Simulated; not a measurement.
# CH2F2OSi: trial inputs and their diagnosis

4 inputs were typed for CH2F2OSi. Each is run as it stands; the log then has to tell whether the result can be used.

Method: the settings change from run to run; program: unnamed code, Gaussian basis.

### Step 1. The molecule

An earlier PBE0-D4 in a triple-zeta def2 set relaxation fixed the geometry.

SMILES `F[Si]1(F)CO1`, 7 atoms, charge 0, spin multiplicity 1.

Atoms are counted from 1 here; the program's logs count them from 0.

Bond lengths: F1–Si2 1.571 Å, Si2–F3 1.571 Å, Si2–C4 1.775 Å, Si2–O5 1.614 Å, C4–O5 1.536 Å, C4–H6 1.087 Å, C4–H7 1.087 Å. Angles: F1–Si2–F3 105.9°, F1–Si2–C4 125.0°, F1–Si2–O5 119.3°, F3–Si2–C4 125.0°, F3–Si2–O5 119.3°, C4–Si2–O5 53.7°, Si2–C4–O5 57.8°, Si2–C4–H6 122.7°, Si2–C4–H7 122.7°, O5–C4–H6 111.4°, O5–C4–H7 111.4°, H6–C4–H7 113.5°, Si2–O5–C4 68.5°.

### Step 2. Try 1

in.yaml

```yaml
crystal:
  periodic: [false, false, false]
  atoms:
    - {symbol: F, position_ang: [0.724113, -1.240907, 1.605406]}
    - {symbol: Si, position_ang: [0.126651, -0.777322, 0.227888]}
    - {symbol: F, position_ang: [-0.553653, -2.048626, -0.396931]}
    - {symbol: C, position_ang: [-0.267961, 0.899958, -0.196891]}
    - {symbol: O, position_ang: [0.995020, 0.198920, -0.720056]}
    - {symbol: H, position_ang: [-0.018707, 1.742526, 0.442694]}
    - {symbol: H, position_ang: [-0.944264, 1.157450, -1.007710]}
basis:
  gaussian: {orbitals: ANO-RCC-VTZP}
magnetization: {spin_polarized: true, initial_magnetization: 2}
hamiltonian: {xc: {name: HF}}
correlation: {method: ccsd}
accuracy: high
scf: {lower_state_search: light}
```

Command:

```sh
> dft run in.yaml --threads 2 --pin off --events-out ev --progress --plain --max-ram 4352MiB
```

Standard output:

```text
Functional definition: HF
  name "HF"
  cite "Fock, Z. Phys. 61, 126 (1930) doi:10.1007/BF01340294"
  parent pbe
  exchange = exact_x
  correlation = 0
3438 factors; integrals over basis functions are off by at most 3.5e-9 eV
mean field evaluation 1: about -16393.1132 eV, gradient 3.1e1 eV
mean field evaluation 2: about -16393.2746 eV, gradient 3.1e1 eV
mean field evaluation 4: about -16397.1164 eV, gradient 3.9e0 eV
mean field evaluation 8: about -16397.5783 eV, gradient 1.0e0 eV
mean field evaluation 16: about -16397.8209 eV, gradient 4.0e-2 eV
mean field evaluation 32: about -16397.3448 eV, gradient 1.0e0 eV
mean field evaluation 64: about -16397.8210 eV, gradient 1.7e-8 eV
mean field evaluation 96: about -16397.1970 eV, gradient 3.0e0 eV
mean field evaluation 128: about -16397.8210 eV, gradient 7.8e-3 eV
mean field evaluation 160: about -16396.3534 eV, gradient 1.3e0 eV
mean field evaluation 192: about -16396.8981 eV, gradient 1.6e-3 eV
mean field evaluation 224: about -16396.7181 eV, gradient 3.7e-1 eV
mean field evaluation 256: about -16395.6619 eV, gradient 3.3e-3 eV
mean field evaluation 288: about -16395.2888 eV, gradient 1.2e0 eV
mean field -16397.82101149 eV, -602.6088073301 hartree, gradient 1.7e-8 eV, S^2 2.023891; 4 other end points of the search recorded, 0 dependent functions left out
determinant -16397.82101149 eV, -602.6088073301 hartree, with singles and doubles -16425.38034701 eV, -603.6215942301 hartree
determinant -16396.89813762 eV, -602.5748923407 hartree, with singles and doubles -16424.38932062 eV, -603.5851746818 hartree
determinant -16395.66185661 eV, -602.5294598515 hartree, with singles and doubles -16422.90754280 eV, -603.5307203514 hartree
9 core orbitals not correlated: weight in the atoms' cores, before any rotation towards them, 1.000 or more for the frozen orbitals, at most 0.000 for the correlated occupied ones
reference -16397.82101149 eV, -602.6088073301 hartree; 16, 14 occupied and 157, 159 virtual orbitals, 3438 factors
Error: with its amplitudes the run needs 4.34 GiB of memory by its plan, which may be too low or too high, and 4.25 GiB are given
refused for memory
```

Wall time 4.7 min (2 threads of Arm Neoverse V2, shared host); peak memory 2 GiB.

Diagnosis: The program declined to go on. The line that matters: «with its amplitudes the run needs 4.34 GiB of memory by its plan, which may be too low or too high, and 4.25 GiB are given» The run needs more memory than it was given. It asks for 4.34 GiB, and 4.25 GiB are there. The input also asks for charge 0 and multiplicity 3, not those of the species named; set them back first.

### Step 3. Try 2

in.yaml

```yaml
crystal:
  periodic: [false, false, false]
  atoms:
    - {symbol: F, position_ang: [0.724113, -1.240907, 1.605406]}
    - {symbol: Si, position_ang: [0.126651, -0.777322, 0.227888]}
    - {symbol: F, position_ang: [-0.553653, -2.048626, -0.396931]}
    - {symbol: C, position_ang: [-0.267961, 0.899958, -0.196891]}
    - {symbol: O, position_ang: [0.995020, 0.198920, -0.720056]}
    - {symbol: H, position_ang: [-0.018707, 1.742526, 0.442694]}
    - {symbol: H, position_ang: [-0.944264, 1.157450, -1.007710]}
basis:
  gaussian: {orbitals: cc-pVTZ-PP, nuclear_model: gaussian}
hamiltonian: {xc: {name: rPW86-PBE}}
```

Launched as before.

Standard output:

```text
Functional definition: rPW86-PBE
  name "rPW86-PBE"
  cite "Murray, Lee & Langreth, J. Chem. Theory Comput. 5, 2754 (2009) doi:10.1021/ct900365q"
  cite "Perdew, Burke & Ernzerhof, Phys. Rev. Lett. 77, 3865 (1996) doi:10.1103/PhysRevLett.77.3865"
  parent pbe
  exchange = rpw86_x
  correlation = pbe_c
Error: <dir> the basis set cc-pVTZ-PP has no functions for F
```

Wall time 0.05 s (2 threads of Arm Neoverse V2, shared host).

What is wrong: The program refused the input. The basis set is misnamed or doesn't suit the job. Cure: name an orbital basis set that the library holds for every element here.

### Step 4. Try 3

in.yaml

```yaml
crystal:
  periodic: [false, false, false]
  atoms:
    - {symbol: F, position_ang: [0.724113, -1.240907, 1.605406]}
    - {symbol: Si, position_ang: [0.126651, -0.777322, 0.227888]}
    - {symbol: F, position_ang: [-0.553653, -2.048626, -0.396931]}
    - {symbol: C, position_ang: [-0.267961, 0.899958, -0.196891]}
    - {symbol: O, position_ang: [0.995020, 0.198920, -0.720056]}
    - {symbol: H, position_ang: [-0.018707, 1.742526, 0.442694]}
    - {symbol: H, position_ang: [-0.944264, 1.157450, -1.007710]}
basis:
  gaussian: {orbitals: def2-TZVPD, nuclear_model: gaussian}
hamiltonian: {xc: {name: HF}}
correlation: {method: mp2, frozen_orbitals: {F: 9}}
scf: {lower_state_search: light}
```

Launched as before.

Standard output:

```text
Functional definition: HF
  name "HF"
  cite "Fock, Z. Phys. 61, 126 (1930) doi:10.1007/BF01340294"
  parent pbe
  exchange = exact_x
  correlation = 0
Error: "frozen_orbitals" has no count for Si
```

Run time: 0.05 s. Hardware: 2 threads of Arm Neoverse V2, shared host.

**Diagnosis.** Refused before any calculation. Frozen orbitals are typed for one element alone, and the program wants a count for each. Cure: leave frozen_orbitals out, or give every element a count that its core really has.

### Step 5. Try 4

in.yaml

```yaml
crystal:
  periodic: [false, false, false]
  atoms:
    - {symbol: F, position_ang: [0.724113, -1.240907, 1.605406]}
    - {symbol: Si, position_ang: [0.126651, -0.777322, 0.227888]}
    - {symbol: F, position_ang: [-0.553653, -2.048626, -0.396931]}
    - {symbol: C, position_ang: [-0.267961, 0.899958, -0.196891]}
    - {symbol: O, position_ang: [0.995020, 0.198920, -0.720056]}
    - {symbol: H, position_ang: [-0.018707, 1.742526, 0.442694]}
    - {symbol: H, position_ang: [-0.944264, 1.157450, -1.007710]}
basis:
  gaussian: {orbitals: def2-TZVPP}
total_charge: 1
magnetization: {spin_polarized: true, initial_magnetization: 1}
hamiltonian: {xc: {name: r2SCANh}, dispersion: d3bj}
scf: {max_iter: 3}
```

Launched as before.

Standard output:

```text
Error: invalid value for `basis.gaussian`: such a run doesn't read scf.max_iter; remove what it names
```

Run time: 0.05 s. Hardware: 2 threads of Arm Neoverse V2, shared host.

Diagnosis: The program refused the input. The input holds a key that doesn't belong there. It also asks for charge 1 and multiplicity 2, another species or state than the molecule above. To mend it, remove the key, or spell it as the input reference has it, and set charge and spin to those of the species named.

### Step 6. How the tries ended

| try | level | ended | cause | time |
| --- | --- | --- | --- | --- |
| 1 | CCSD/ANO-RCC-VTZP | refused | the run needs more memory than it was given | 4.7 min |
| 2 | rPW86-PBE/cc-pVTZ-PP | refused | the basis set is misnamed or doesn't suit the job | 0.05 s |
| 3 | MP2/def2-TZVPD | refused | frozen orbitals are typed for one element alone, and the program wants a count for each | 0.05 s |
| 4 | r2SCANh/def2-TZVPP | refused | the input holds a key that doesn't belong there | 0.05 s |

**Reading.** 4 refused.
